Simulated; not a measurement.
# MoPd (P-6m2): settings compared, part 2 of 2

## Step 5: Relaxation of cell and atoms, HSEsol

The input, input:

```
crystal:
  lattice:
    - [2.7938960766, 0.0, 0.0]
    - [-1.3969480383, 2.4195849779, 0.0]
    - [0.0, 0.0, 4.566371]
  atoms:
    - { symbol: Pd, position: [0.3333333333, 0.6666666667, 0.0] }
    - { symbol: Mo, position: [0.6666666667, 0.3333333333, 0.5] }
hamiltonian:
  xc:
    exchange: hjs_pbesol
    correlation: pbesol
    exx: { coeff: 0.25, omega: 0.207 }
  pseudopotentials: { kind: paw }
kpoints:
  mp_grid: { grid: [6, 6, 3] }
scf:
  occupations: { method: fermi_dirac, width: 0.05 }
output:
  forces: true
  stress: true
  eigenvalues: true
relax:
  f_tol: 0.01
  max_steps: 40
  cell: { stress_tol: 0.05 }
```

Potentials or basis: built-in PAW.

What it wrote:

```text
GPUs: using 1 of 1 available (devices: 1).
Engine: dft, x86_64-unknown-linux-gnu
Pseudopotentials: kind: paw
Pseudopotential: Pd, paw, valence charge 18, recommended cutoff 420 eV (normal), Pd.paw
Pseudopotential: Mo, paw, valence charge 14, recommended cutoff 420 eV (normal), Mo.paw
Functional definition: unnamed
  parameter a_1 = 0.25
  parameter omega_1 = 0.207/angstrom
  exchange = pbe_x(mu = 0.12345679012345678) + (-a_1)*hjs_pbesol_x_sr(omega_1) + a_1*exact_x_sr(omega_1)
  correlation = pbe_c(beta = 0.046)
device memory: the entry about to start is reckoned to put 0.5 GiB on a device that reports 68.5 GiB free (of which the cap on the GPU budget leaves the run 18.0 GiB)
GPU FFT provider: cuFFT
GPU libraries: cuBLAS 13.8.2, cuFFT 12.4.0, cuSOLVER 12.3.4
Crystal: 2 atoms, lattice volume = 30.869 Å³
Basis set: ecut = 420 eV, 603 PW (Γ), exchange–correlation on 40×40×64 points (8 copies of the dense FFT grid, shifted against one another)
Bands: 20, of which v1, the nominal top of the filled ones, is band 16 counted from 1 (15 counted from 0)
Symmetry: 12 space group operations
Space group: P-6m2 (ITA 187), of the structure as read, at distance tolerance 3.1e-5 Å
k-points: 14 of 108 (time reversal used)
Non-local potential: Pd, projectors of the file, l = 0: 2, l = 1: 2, l = 2: 2, l = 3: 1
Non-local potential: Mo, projectors of the file, l = 0: 3, l = 1: 2, l = 2: 2, l = 3: 1
PAW form: soft (Blöchl's): semilocal exchange-correlation on the pseudo side does not see the compensation charge
PAW frozen core: Pd, regenerated for the run's functional, and the local potential with it (the file was generated under x = pbe(κ = 0.804, μ = 0.2195149727645171), c = pbe(β = 0.06672455060314922))
PAW frozen core: Mo, regenerated for the run's functional, and the local potential with it (the file was generated under x = pbe(κ = 0.804, μ = 0.2195149727645171), c = pbe(β = 0.06672455060314922))
PAW one-centre angular grid: Pd, 590 points (default); XC on 64 Gauss nodes
PAW one-centre angular grid: Mo, 590 points (default); XC on 64 Gauss nodes
[... 387 lines left out ...]
basis re-selected at this cell: Δ(F+E_penalty+E_count) = +3.638e-12 eV, ΔP = +0.000 GPa vs the last step (what re-selecting the basis moved, of the pressure what is left beyond the Pulay correction that the steps carried, after the strain that the cell walked since its last selection, with what the two solves' SCF thresholds leave and, on support functions, any second-order correction that the steps lacked; it is no measure of the basis error at this ecutwfc). This SCF's stress stands 2.97e-3 GPa from its target on what of the cell is left free (relax.cell.stress_tol is 5.00e-2 GPa) and its largest allowed force component is 1.72e-17 eV/Å (relax.f_tol is 1.00e-2 eV/Å): within both
hybrid SCF converged: 2 outer / 5 inner (+0 warm-up), last move |dexx| = 4.39e-13 eV, tail = 1.09e-12 eV
Stability not checked: this state was not tested for a lower state beside it, because the functional holds exact exchange (a hybrid, or Hartree-Fock), whose exchange loop this test does not read (fock_operator; see scf.lower_state_search)
Free energy (F): -11842.410526 eV
Frozen-core exchange: fock
Harris-Foulkes:  -11842.410526 eV  (|F-HF|=3.64e-12)
Internal energy: -11842.394189 eV  (E = F + TS)
E sigma→0 (E₀):  -11842.402357 eV
Entropy (-TS):   -0.016337 eV (-8.169 meV/atom)
Fermi energy:    21.516024 eV
--- Per-component energies (eV) ---
  E_band       = -234.091238
  E_kinetic    = 956.963621
  E_local      = -2544.587340  (includes V_loc(G=0)·N_el)
  E_nonlocal   = 361.380985
  E_hartree    = 990.238888
  E_xc         = -282.013883
  E_vxc        = -350.740975  (∫ρ·V_xc dr)
  E_exx        = -112.409710  (= α·E_x^exact, valence–valence)
  E_paw        = -6823.145715  (= ΣΔE_a)
  E_vpaw       = -412.766103  (= ΣTr[D̂ρ^β])
  E_aug_tail   = 0.000233  (compensation charges beyond the density's cutoff)
  E_ewald      = -4388.218761
  E_core_change = -0.602507  (= ΣΔE_core)
  E_smearing   = -0.016337  (= −TS)
  E_closure    = -0.000000  (closes the sum)
  Σ components = -11842.410526   (vs F -11842.410526, Δ=1.82e-12)
--- Forces (eV/Å), atoms counted from 1 ---
  atom   1  Pd     0.00000000    -0.00000000     0.00000000
  atom   2  Mo     0.00000000    -0.00000000     0.00000000
  max |Σ_I F_I| component: 3.96e-17 eV/Å
--- Stress (GPa, compression-positive) ---
        0.000028      -0.000000       0.000000
        0.000000       0.000028       0.000000
        0.000000       0.000000       0.002974
  P = ⅓ Tr σ = 0.0010 GPa (0.010 kbar)
--- Band table (eV; the first three rows and the last of 14) ---
  k-point 0: bands = ["-68.0897", "-43.7294", "-32.6002", "-32.1756", "-32.1756", "-16.4888", "-15.4690", "-15.4690", "12.8179", "14.6071", "17.1932", "17.1932", "18.1825", "18.5787", "18.5787", "20.7569", "20.7569", "22.0596", "24.6223", "24.6223"]
  k-point 1: bands = ["-68.0897", "-43.7315", "-32.5910", "-32.1757", "-32.1757", "-16.5176", "-15.4699", "-15.4699", "13.9068", "14.8940", "17.1106", "17.1106", "17.5597", "18.4144", "18.4144", "19.7430", "21.1807", "21.1807", "24.6082", "24.6082"]
  k-point 2: bands = ["-68.0779", "-43.6651", "-32.5860", "-32.2789", "-32.2020", "-16.4248", "-15.8893", "-15.5608", "13.8668", "15.2597", "16.7661", "17.5121", "17.8620", "18.3050", "18.8068", "20.2354", "20.5796", "21.9254", "24.5791", "27.2480"]
  k-point 13: bands = ["-68.0359", "-43.4339", "-32.5383", "-32.4702", "-32.4670", "-16.5831", "-16.5799", "-16.1919", "15.8939", "15.9100", "16.2425", "16.8065", "17.0328", "19.6488", "20.2286", "21.0435", "22.0781", "23.9767", "29.2872", "30.7856"]
--- Relaxed structure (6 steps of the walk, 5 accepted, 2 SCFs on fresh bases) ---
  F+E_penalty+E_count = -11842.41052597 eV   max|allowed force component| = 1.720e-17 eV/Å   (the final SCF, on the basis selected at the relaxed cell)
  cell:  # Å, volume = 29.0556 Å³
    - [2.7231958152893436, 0.0, 0.0]
    - [-1.3615979076446718, 2.358356755520047, 0.0]
    - [0.0, 0.0, 4.524197623307246]
  atoms:
    - { symbol: Pd, position: [0.33333333333333326, 0.6666666666666665, 0.0] }
    - { symbol: Mo, position: [0.6666666666666666, 0.3333333333333332, 0.5] }
```

It took 73 s on 1 × NVIDIA H100 80GB HBM3 with 2 threads of AMD EPYC 7R13 (Zen 3), shared host; peak memory 1.8 GiB.

Results:

```yaml
Free_energy: -11842.4105 eV
Relaxed_volume: 14.53 Å³/atom
Relaxed_cell: a = 2.723 Å, b = 2.723 Å, c = 4.524 Å, α = 90.00°, β = 90.00°, γ = 120.00°
Space_group_after_relaxing_to_0.05_Å: P-6m2 (No. 187)
Energy_gained_by_relaxing: 44.9 meV/atom
Ionic_steps: 7
Pressure_after_relaxing: 0.0 GPa
Band_gap_on_the_k_mesh: none (metal or under the smearing width)
```

Step by step:
```csv
step,energy change (eV),largest force (eV/Å),volume (Å³)
1,0.0000,0.0000,30.87
2,-0.0891,0.0000,29.28
3,-0.0914,0.0000,29.00
4,-0.0914,0.0000,29.05
5,-0.0898,0.0000,29.05
6,-0.0898,0.0000,29.06
7,-0.0898,0.0000,29.06
```

Final structure:
```xyz
2
Lattice="2.7232 0.0000 0.0000 -1.3616 2.3584 0.0000 0.0000 0.0000 4.5242" Properties=species:S:1:pos:R:3 pbc="T T T"
Pd    0.0000    1.5722    0.0000
Mo    1.3616    0.7861    2.2621
```

Caveat: the k mesh is coarse (spacing up to 0.46 Å⁻¹), so the values aren't converged, least of all with exact exchange; the plane-wave basis is chosen anew once the cell has moved, so the energies of steps on either side of that aren't comparable; the PAW data sets come from PBE, with cores solved anew for the run's functional, which leaves a small shift of forces and pressure.

## Step 6: Single point, r2SCAN0

Edit input of step 5 so:

```diff
@@ -9,6 +9,3 @@
 hamiltonian:
-  xc:
-    exchange: hjs_pbesol
-    correlation: pbesol
-    exx: { coeff: 0.25, omega: 0.207 }
+  xc: r2scan0
   pseudopotentials: { kind: paw }
@@ -22,5 +19,5 @@
   eigenvalues: true
-relax:
-  f_tol: 0.01
-  max_steps: 40
-  cell: { stress_tol: 0.05 }
+  write_density: true
+  write_potential: true
+  elf: true
+  volumetric_format: npy
```

Potentials or basis: built-in PAW.

It took 39 s on 1 × NVIDIA H100 80GB HBM3 with 2 threads of AMD EPYC 7R13 (Zen 3), shared host; peak memory 1.9 GiB.

It converged, with:

- Free energy: -11950.4308 eV
- Pressure: -10.6 GPa
- Band gap on the k mesh: none (metal or under the smearing width)

Stress tensor (GPa, compression positive):
```
-10.74   0.00   0.00
  0.00 -10.74   0.00
  0.00   0.00 -10.45
```

Levels at points of the mesh, in eV from the Fermi level:
```
            k point  band 13  band 14  band 15  band 16  band 17  band 18  band 19  band 20
 (0.00, 0.00, 0.00)    -3.52    -3.49    -3.49    -0.97    -0.97     0.76     3.23     3.23
(0.00, -0.50, 0.00)    -3.34    -2.87    -1.86    -1.39     3.07     3.76     5.18     7.57
```

Caveat: the k mesh is coarse (spacing up to 0.46 Å⁻¹), so the values aren't converged, least of all with exact exchange; the PAW data sets come from PBE, with cores solved anew for the run's functional, which leaves a small shift of forces and pressure; the thresholds are loose for stress.

## Step 7: Overview

| task | level | spin | cell | k mesh | cutoff (eV) | gap on the mesh (eV) | pressure (GPa) | relaxed volume (Å³/atom) |
| --- | --- | --- | --- | --- | --- | --- | --- | --- |
| relaxation of cell and atoms | HSE06 | off | relaxed | 6 × 6 × 3 | 420 | none | 0.0 | 14.86 |
| single point | HSE06 | SOC, no magnetisation | as given | 5 × 5 × 3 | 420 | none | -9.8 | - |
| relaxation of cell and atoms | HSE03 | off | relaxed | 6 × 6 × 3 | 420 | none | 0.0 | 14.90 |
| relaxation of cell and atoms | HSEsol | off | relaxed | 6 × 6 × 3 | 420 | none | 0.0 | 14.53 |
| single point | r2SCAN0 | off | as given | 6 × 6 × 3 | 500 | none | -10.6 | - |

Alike in all rows: potentials or basis built-in PAW; smearing fermi-dirac 0.05 eV; the mesh is coarse, so values aren't converged.

Caveats: all runs use coarse meshes; the PAW data sets come from PBE, with cores solved anew for the run's functional, which leaves a small shift of forces and pressure; the plane-wave basis is chosen anew once the cell has moved, so the energies of steps on either side of that aren't comparable (some runs); the thresholds are loose for stress (some runs).

Total energies depend on the potentials used, so only differences within one code and one set of settings carry meaning.
